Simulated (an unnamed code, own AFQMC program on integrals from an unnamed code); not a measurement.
# SiGeH (doublet): quantum Monte Carlo beside coupled cluster at scale of all distances = 1.990, cc-pVDZ

Aim: compute SiGeH (doublet) with auxiliary-field quantum Monte Carlo on the same integrals as coupled cluster, and set the energies side by side.

Program: unnamed code, Gaussian basis, and an in-house AFQMC program on its integrals; all values are calculated. Level of theory: cc-pVDZ, frozen cores. These are calculated values, not measurements.

The runs, in order: PBE (unrestricted); r2SCAN (unrestricted); PBE0 (unrestricted); B3LYP (unrestricted); wB97M-V (unrestricted); B2PLYP (unrestricted); CCSD(T) on UHF; CCSDT(Q) on UHF; Phaseless AFQMC, CISD trial on UHF; Free-projection AFQMC, CISD trial on UHF; CCSD(T) on ROHF; CCSDT(Q) on ROHF; Phaseless AFQMC, CISD trial on ROHF.

10 further runs of the same task are left out: 1 for a known fault of the program, 9 that didn't finish.

### Step 1. The system

The geometry derives from a PBE0/def2-TZVP stationary point (not a proven minimum). All distances are scaled together. No spin-orbit coupling is included. The filled d shell of Ge may be among the frozen orbitals whatever the setting's name suggests; the logs give the count.

3 atoms, charge 0, spin multiplicity 2.

Atoms are counted from 1 here; the program's logs count them from 0.

No contacts short enough for the rule that draws bonds.

### Step 2. PBE (unrestricted)

The input, in.yaml:

```yaml
crystal:
  periodic: [false, false, false]
  atoms:
    - {symbol: Si, position_ang: [0.000000, 0.000000, 0.460712]}
    - {symbol: Ge, position_ang: [0.000000, 0.000000, -3.897290]}
    - {symbol: H, position_ang: [0.000000, 0.000000, 3.436578]}
basis:
  gaussian: {orbitals: cc-pVDZ}
magnetization: {spin_polarized: true, initial_magnetization: 1}
hamiltonian: {xc: {name: PBE}}
output: {orbitals: {seedname: orbitals}}
```

Run with:

```
dft run in.yaml --threads 1 --pin off --events-out ev --progress --plain --max-ram 1382MiB
```

The log of the run (excerpt; [...] marks lines left out):

```text
Functional definition: PBE
  name "PBE"
  cite "Perdew, Burke & Ernzerhof, Phys. Rev. Lett. 77, 3865 (1996) doi:10.1103/PhysRevLett.77.3865"
  parent pbe
[...]
558 factors; integrals over basis functions are off by at most 4.6e-4 eV
[...]
mean field -64390.62703081 eV, -2366.3118978476 hartree, gradient 5.7e-6 eV, S^2 2.189251; 33 other end points of the search recorded, 0 dependent functions left out
reference -64390.62707062 eV, -2366.3118993107 hartree; 24, 23 occupied and 26, 27 virtual orbitals, 558 factors
Total energy: -64390.62707062 eV, -2366.3118993107 hartree
```

Run time: 36 s. Hardware: 1 thread of Arm Neoverse V2, shared host.

From the report: ⟨S²⟩ of the determinant 2.189 (pure doublet: 0.75). The determinant is far from a pure spin state, so its energy mixes those of several spin states (harmless only where they are near-degenerate, as at dissociation).

### Step 3. r2SCAN (unrestricted)

in.yaml: that of step 2 with these lines changed.

```diff
@@ -9,3 +9,2 @@
 magnetization: {spin_polarized: true, initial_magnetization: 1}
-hamiltonian: {xc: {name: PBE}}
-output: {orbitals: {seedname: orbitals}}
+hamiltonian: {xc: {name: r2SCAN}}
```

The command is unchanged.

The log of the run (excerpt; [...] marks lines left out):

```text
Functional definition: r2SCAN
  name "r2SCAN"
  cite "Furness, Kaplan, Ning, Perdew & Sun, J. Phys. Chem. Lett. 11, 8208 (2020) doi:10.1021/acs.jpclett.0c02405"
  cite "Furness, Kaplan, Ning, Perdew & Sun, J. Phys. Chem. Lett. 11, 9248 (2020) doi:10.1021/acs.jpclett.0c03077"
  parent r2scan
[...]
558 factors; integrals over basis functions are off by at most 4.6e-4 eV
[...]
mean field -64402.06717315 eV, -2366.7323153244 hartree, gradient 9.3e-7 eV, S^2 2.364090; 33 other end points of the search recorded, 0 dependent functions left out
reference -64402.06718609 eV, -2366.7323157998 hartree; 24, 23 occupied and 26, 27 virtual orbitals, 558 factors
Total energy: -64402.06718609 eV, -2366.7323157998 hartree
```

Run time: 2.1 min. Hardware: 1 thread of Arm Neoverse V2, shared host.

From the report: ⟨S²⟩ of the determinant 2.364 (pure doublet: 0.75). The determinant is far from a pure spin state, so its energy mixes those of several spin states (harmless only where they are near-degenerate, as at dissociation).

### Step 4. PBE0 (unrestricted)

in.yaml: that of step 3 with these lines changed.

```diff
@@ -9,2 +9,3 @@
 magnetization: {spin_polarized: true, initial_magnetization: 1}
-hamiltonian: {xc: {name: r2SCAN}}
+hamiltonian: {xc: {name: PBE0}}
+output: {orbitals: {seedname: orbitals}}
```

Same command.

The log of the run (excerpt; [...] marks lines left out):

```text
Functional definition: PBE0
  name "PBE0"
  cite "Adamo & Barone, J. Chem. Phys. 110, 6158 (1999) doi:10.1063/1.478522"
  cite "Perdew, Burke & Ernzerhof, Phys. Rev. Lett. 77, 3865 (1996) doi:10.1103/PhysRevLett.77.3865"
  parent pbe
[...]
558 factors; integrals over basis functions are off by at most 4.6e-4 eV
[...]
mean field -64392.76209302 eV, -2366.3903599365 hartree, gradient 4.8e-6 eV, S^2 2.398711; 20 other end points of the search recorded, 0 dependent functions left out
reference -64392.76212331 eV, -2366.3903610498 hartree; 24, 23 occupied and 26, 27 virtual orbitals, 558 factors
Total energy: -64392.76212331 eV, -2366.3903610498 hartree
```

Wall time 24 s (1 thread of Arm Neoverse V2, shared host).

From the report: ⟨S²⟩ of the determinant 2.399 (pure doublet: 0.75). The determinant is far from a pure spin state, so its energy mixes those of several spin states (harmless only where they are near-degenerate, as at dissociation).

### Step 5. B3LYP (unrestricted)

in.yaml: that of step 4 with these lines changed.

```diff
@@ -9,3 +9,2 @@
 magnetization: {spin_polarized: true, initial_magnetization: 1}
-hamiltonian: {xc: {name: PBE0}}
-output: {orbitals: {seedname: orbitals}}
+hamiltonian: {xc: {name: B3LYP}}
```

The command is unchanged.

The log of the run (excerpt; [...] marks lines left out):

```text
Functional definition: B3LYP
  name "B3LYP"
  cite "Stephens, Devlin, Chabalowski & Frisch, J. Phys. Chem. 98, 11623 (1994) doi:10.1021/j100096a001"
  cite "Becke, Phys. Rev. A 38, 3098 (1988) doi:10.1103/PhysRevA.38.3098"
  cite "Lee, Yang & Parr, Phys. Rev. B 37, 785 (1988) doi:10.1103/PhysRevB.37.785"
  cite "Vosko, Wilk & Nusair, Can. J. Phys. 58, 1200 (1980) doi:10.1139/p80-159"
[...]
558 factors; integrals over basis functions are off by at most 4.6e-4 eV
[...]
mean field -64405.20874829 eV, -2366.8477660811 hartree, gradient 4.3e-6 eV, S^2 2.275598; 22 other end points of the search recorded, 0 dependent functions left out
reference -64405.20900038 eV, -2366.8477753453 hartree; 24, 23 occupied and 26, 27 virtual orbitals, 558 factors
Total energy: -64405.20900038 eV, -2366.8477753453 hartree
```

Run time: 27 s. Hardware: 1 thread of Arm Neoverse V2, shared host.

From the report: ⟨S²⟩ of the determinant 2.276 (pure doublet: 0.75). The determinant is far from a pure spin state, so its energy mixes those of several spin states (harmless only where they are near-degenerate, as at dissociation).

### Step 6. wB97M-V (unrestricted)

in.yaml: that of step 5 with these lines changed.

```diff
@@ -9,2 +9,3 @@
 magnetization: {spin_polarized: true, initial_magnetization: 1}
-hamiltonian: {xc: {name: B3LYP}}
+hamiltonian: {xc: {name: wB97M-V}}
+output: {orbitals: {seedname: orbitals}}
```

Launched as before.

The log of the run (excerpt; [...] marks lines left out):

```text
Functional definition: wB97M-V
  name "wB97M-V"
  cite "Mardirossian & Head-Gordon, J. Chem. Phys. 144, 214110 (2016) doi:10.1063/1.4952647"
  cite "Becke, J. Chem. Phys. 107, 8554 (1997) doi:10.1063/1.475007"
  cite "Vydrov & Van Voorhis, J. Chem. Phys. 133, 244103 (2010) doi:10.1063/1.3521275"
  # Of w^i u^j: cxij and so on, Table III.
[...]
  gx(w, u) = 1 - cx + cx01*u + cx10*w
  gss(w, u) = css00 + css04*u^4 + css10*w + css20*w^2 + css43*w^4*u^3
  gos(w, u) = cos00 + cos10*w + (cos20 + cos21*u)*w^2 + (cos60 + cos61*u)*w^6
[...]
      + integral(e_c_pw_mod_opposite_spin*gos(b97_w_opposite, b97_u_opposite)) + vv10(b, c)
558 factors; integrals over basis functions are off by at most 4.6e-4 eV
165 factors; integrals over basis functions are off by at most 3.8e-5 eV
[...]
mean field -64399.48667827 eV, -2366.6374838866 hartree, gradient 1.7e-6 eV, S^2 2.403136; 19 other end points of the search recorded, 0 dependent functions left out
reference -64399.48671632 eV, -2366.6374852848 hartree; 24, 23 occupied and 26, 27 virtual orbitals, 558 factors
Total energy: -64399.48671632 eV, -2366.6374852848 hartree
```

Run time: 2.7 min. Hardware: 1 thread of Arm Neoverse V2, shared host.

From the report: ⟨S²⟩ of the determinant 2.403 (pure doublet: 0.75). The determinant is far from a pure spin state, so its energy mixes those of several spin states (harmless only where they are near-degenerate, as at dissociation).

### Step 7. B2PLYP (unrestricted)

in.yaml: that of step 6 with these lines changed.

```diff
@@ -9,3 +9,3 @@
 magnetization: {spin_polarized: true, initial_magnetization: 1}
-hamiltonian: {xc: {name: wB97M-V}}
-output: {orbitals: {seedname: orbitals}}
+hamiltonian: {xc: {name: B2PLYP}}
+correlation: {electrons: outside_noble_gas}
```

Launched as before.

The log of the run (excerpt; [...] marks lines left out):

```text
Functional definition: B2PLYP
  name "B2PLYP"
  cite "Grimme, J. Chem. Phys. 124, 034108 (2006) doi:10.1063/1.2148954"
  cite "Becke, Phys. Rev. A 38, 3098 (1988) doi:10.1103/PhysRevA.38.3098"
  cite "Lee, Yang & Parr, Phys. Rev. B 37, 785 (1988) doi:10.1103/PhysRevB.37.785"
[...]
558 factors; integrals over basis functions are off by at most 4.6e-4 eV
[...]
mean field -64387.72911369 eV, -2366.2054013579 hartree, gradient 2.3e-6 eV, S^2 2.492365; 23 other end points of the search recorded, 0 dependent functions left out
19 core orbitals not correlated: weight in the atoms' cores, before any rotation towards them, 1.000 or more for the frozen orbitals, at most 0.000 for the correlated occupied ones
reference -64387.72927346 eV, -2366.2054072292 hartree; 5, 4 occupied and 26, 27 virtual orbitals, 558 factors
second order -3.17456052 eV of doubles, -0.00000000 eV of singles
Total energy: -64388.58640480 eV, -2366.2369062250 hartree
```

It took 33 s on 1 thread of Arm Neoverse V2, shared host.

From the report: ⟨S²⟩ of the determinant 2.492 (pure doublet: 0.75). The determinant is far from a pure spin state, so its energy mixes those of several spin states (harmless only where they are near-degenerate, as at dissociation).

### Step 8. CCSD(T) on UHF

in.yaml: that of step 7 with these lines changed.

```diff
@@ -9,3 +9,2 @@
 magnetization: {spin_polarized: true, initial_magnetization: 1}
-hamiltonian: {xc: {name: B2PLYP}}
-correlation: {electrons: outside_noble_gas}
+correlation: {method: ccsd_t, electrons: outside_noble_gas, hamiltonian_folder: ham}
```

Launched as before.

The log of the run (excerpt; [...] marks lines left out):

```text
Functional definition: HF
  name "HF"
  cite "Fock, Z. Phys. 61, 126 (1930) doi:10.1007/BF01340294"
  parent pbe
[...]
558 factors; integrals over basis functions are off by at most 4.6e-4 eV
[...]
mean field -64345.27290561 eV, -2364.6451644887 hartree, gradient 1.5e-6 eV, S^2 2.675985; 95 other end points of the search recorded, 0 dependent functions left out
determinant -64345.27290561 eV, -2364.6451644887 hartree, with singles and doubles -64348.65552323 eV, -2364.7694733936 hartree
determinant -64345.25067595 eV, -2364.6443475639 hartree, with singles and doubles -64348.65862046 eV, -2364.7695872146 hartree
determinant -64345.23611163 eV, -2364.6438123347 hartree, with singles and doubles -64348.64617581 eV, -2364.7691298822 hartree
determinant -64345.21588872 eV, -2364.6430691566 hartree, with singles and doubles -64348.52050550 eV, -2364.7645115835 hartree
[...]
determinant -64343.59509176 eV, -2364.5835059671 hartree, with singles and doubles -64348.54653545 eV, -2364.7654681663 hartree
determinant -64342.04869878 eV, -2364.5266770730 hartree, with singles and doubles -64347.30889207 eV, -2364.7199856110 hartree
determinant -64341.95649623 eV, -2364.5232886920 hartree, with singles and doubles -64346.27604403 eV, -2364.6820291458 hartree
19 core orbitals not correlated: weight in the atoms' cores, before any rotation towards them, 1.000 or more for the frozen orbitals, at most 0.000 for the correlated occupied ones
reference -64345.27290561 eV, -2364.6451644887 hartree; 5, 4 occupied and 26, 27 virtual orbitals, 558 factors
second order -2.38156753 eV of doubles, -0.00000000 eV of singles
cycle   1  -3.41960090 eV  change    2.8e-6 eV  update   6.8e-6
[...]
cycle   7  -3.41957568 eV  change    2.1e-6 eV  update   1.4e-6
perturbative correction -0.07780146 eV, -0.0028591508 hartree
Total energy: -64348.77028274 eV, -2364.7736907277 hartree
```

Wall time 62 s (1 thread of Arm Neoverse V2, shared host).

From the report: ⟨S²⟩ of the determinant 2.676 (pure doublet: 0.75); correlation -3.4974 eV; T1 0.032; largest double amplitude 0.13. The determinant is far from a pure spin state, so its energy mixes those of several spin states (harmless only where they are near-degenerate, as at dissociation).

This run also writes the integrals to the folder ham.

### Step 9. CCSDT(Q) on UHF

in.yaml: that of step 8 with these lines changed.

```diff
@@ -9,2 +9,2 @@
 magnetization: {spin_polarized: true, initial_magnetization: 1}
-correlation: {method: ccsd_t, electrons: outside_noble_gas, hamiltonian_folder: ham}
+correlation: {method: ccsdt_q, electrons: outside_noble_gas}
```

Launched as before.

The log of the run (excerpt; [...] marks lines left out):

```text
Functional definition: HF
  name "HF"
  cite "Fock, Z. Phys. 61, 126 (1930) doi:10.1007/BF01340294"
  parent pbe
[...]
912 factors; integrals over basis functions are off by at most 1.6e-7 eV
[...]
mean field -64345.27292633 eV, -2364.6451652502 hartree, gradient 1.0e-8 eV, S^2 2.675985; 98 other end points of the search recorded, 0 dependent functions left out
determinant -64345.27292633 eV, -2364.6451652502 hartree, with singles and doubles -64348.65554488 eV, -2364.7694741891 hartree
determinant -64345.25069301 eV, -2364.6443481905 hartree, with singles and doubles -64348.65863813 eV, -2364.7695878639 hartree
determinant -64345.23612865 eV, -2364.6438129604 hartree, with singles and doubles -64348.64619291 eV, -2364.7691305104 hartree
determinant -64345.21592131 eV, -2364.6430703543 hartree, with singles and doubles -64348.52054576 eV, -2364.7645130630 hartree
[...]
determinant -64343.59510314 eV, -2364.5835063853 hartree, with singles and doubles -64348.54655943 eV, -2364.7654690478 hartree
determinant -64342.04872537 eV, -2364.5266780505 hartree, with singles and doubles -64347.30890266 eV, -2364.7199860003 hartree
determinant -64341.95658007 eV, -2364.5232917731 hartree, with singles and doubles -64346.27613621 eV, -2364.6820325334 hartree
19 core orbitals not correlated: weight in the atoms' cores, before any rotation towards them, 1.000 or more for the frozen orbitals, at most 0.000 for the correlated occupied ones
reference -64345.27292633 eV, -2364.6451652502 hartree; 5, 4 occupied and 26, 27 virtual orbitals, 912 factors
second order -2.38157516 eV of doubles, -0.00000000 eV of singles
cycle   1  -3.04350299 eV  change   -6.6e-1 eV  update   7.9e-2
[...]
cycle   6  -3.60244602 eV  change    2.1e-7 eV  update   2.2e-7
perturbative correction -0.00899426 eV, -0.0003305331 hartree
Total energy: -64348.88436662 eV, -2364.7778832327 hartree
```

Wall time 2.1 min (1 thread of Arm Neoverse V2, shared host); peak memory 0.32 GiB.

From the report: ⟨S²⟩ of the determinant 2.676 (pure doublet: 0.75); correlation -3.6114 eV; T1 0.066; largest double amplitude 0.31. The determinant is far from a pure spin state, so its energy mixes those of several spin states (harmless only where they are near-degenerate, as at dissociation).

### Step 10. Phaseless AFQMC, CISD trial on UHF

It reads the integrals that the CCSD(T) run on this determinant wrote.

Run with:

```
afqmc ham --method phaseless --trial cisd --walkers 60 --populations 1 --least-time 40 --time-step 0.005 --steps-per-block 50 --equilibration-blocks 40 --max-blocks 300 --target-error 0.00072 --factor-cut 1e-05 --start spin_pure --seed 6738 --release-times 0.24,0.51,0.99,1.62,2.4 --release-step 0.03 --release-every 4 --taylor-order 6
```

The log of the run:

```text
orbitals 31  electrons 5 4  factors 184 of 558
reference energy -2364.64516449 Eh
CCSD correlation -0.12566651 Eh in 26 cycles, weight of the determinant in the CISD state 0.8368
energy of the start -2364.750624 Eh
 block  time / (1/Eh)  mean weight  energy / Eh
     1     0.250  0.9998  -2364.756387
     2     0.500  0.9988  -2364.761077
     3     0.750  0.9998  -2364.763294
     4     1.000  0.9992  -2364.767799
     5     1.250  0.9999  -2364.768588
     6     1.500  1.0003  -2364.770510
     7     1.750  1.0002  -2364.772546
     8     2.000  1.0004  -2364.775087
     9     2.250  0.9999  -2364.773875
    10     2.500  1.0005  -2364.773784
    11     2.750  1.0000  -2364.775161
    16     4.000  1.0005  -2364.773476
    21     5.250  1.0003  -2364.780993
    26     6.500  1.0000  -2364.778538
    31     7.750  1.0000  -2364.775989
    36     9.000  0.9976  -2364.774463
    41    10.250  0.9981  -2364.777453
    46    11.500  1.0000  -2364.776607
    51    12.750  0.9996  -2364.779415
    56    14.000  1.0006  -2364.775124
    61    15.250  0.9995  -2364.782475
    66    16.500  1.0002  -2364.776905
    71    17.750  0.9992  -2364.779483
    76    19.000  0.9995  -2364.774062
    81    20.250  1.0034  -2364.782190
    86    21.500  0.9990  -2364.772846
    91    22.750  1.0015  -2364.770984
    96    24.000  0.9997  -2364.778137
   101    25.250  1.0014  -2364.774965
   106    26.500  1.0001  -2364.775264
   111    27.750  1.0007  -2364.776216
   116    29.000  0.9997  -2364.777435
   121    30.250  0.9991  -2364.779132
   126    31.500  0.9996  -2364.776662
   131    32.750  1.0001  -2364.772390
   136    34.000  1.0005  -2364.776694
   141    35.250  1.0021  -2364.777055
   146    36.500  0.9972  -2364.773299
   151    37.750  1.0007  -2364.775510
   156    39.000  0.9997  -2364.779463
   161    40.250  1.0000  -2364.779287
   166    41.500  0.9982  -2364.771167
   171    42.750  1.0002  -2364.774047
   176    44.000  0.9995  -2364.778048
   181    45.250  0.9974  -2364.791122
   186    46.500  1.0024  -2364.782242
   191    47.750  1.0004  -2364.773951
   196    49.000  1.0025  -2364.775582
blocks merged  error / Eh  count
     1  0.000285  160
     2  0.000367  80
     4  0.000450  40
     8  0.000575  20
    16  0.000500  10
released: time / (1/Eh)  energy / Eh  error  mean overlap
  0.24  -2364.777033  0.000673  1.0015
  0.51  -2364.778026  0.000545  0.9822
  0.99  -2364.777883  0.000436  0.9930
  1.62  -2364.778371  0.000611  0.9674
  2.40  -2364.779373  0.000858  0.9628
energy -2364.776712 +/- 0.000575 Eh
```

Energy -64348.8525 ± 0.0157 eV. The run doesn't count as converged. Caveats: constraint bias not in the error; error not settled.

### Step 11. Free-projection AFQMC, CISD trial on UHF (settings varied)

It reads the integrals that the CCSD(T) run on this determinant wrote.

Run with:

```
afqmc ham --method free --trial cisd --walkers 20 --time-step 0.05 --max-blocks 30 --target-error 0.00144 --factor-cut 1e-05 --seed 2121 --times 0,2,5,8,12 --taylor-order 10
```

The log of the run:

```text
orbitals 31  electrons 5 4  factors 184 of 558
reference energy -2364.64516449 Eh
CCSD correlation -0.12566651 Eh in 26 cycles, weight of the determinant in the CISD state 0.8368
repeat  energy at the last time / Eh  error
    10  -2364.792111  0.009225
    20  -2364.772577  0.005437
    30  -2364.771718  0.002604
time / (1/Eh)  energy / Eh  error  mean overlap
  0.00  -2364.770983  0.000269  1.1948
  2.00  -2364.773841  0.000421  1.2161
  5.00  -2364.775884  0.000902  1.1918
  8.00  -2364.774648  0.003656  1.7439
 12.00  -2364.771718  0.002604  1.4773
energy -2364.771718 +/- 0.002604 Eh
```

Energy -64348.7166 ± 0.0709 eV. The run doesn't count as converged. Caveats: remainder of the start not in the error; start is not spin pure; phase noise grows fast; error above the target.

[end of part 1 of 2]
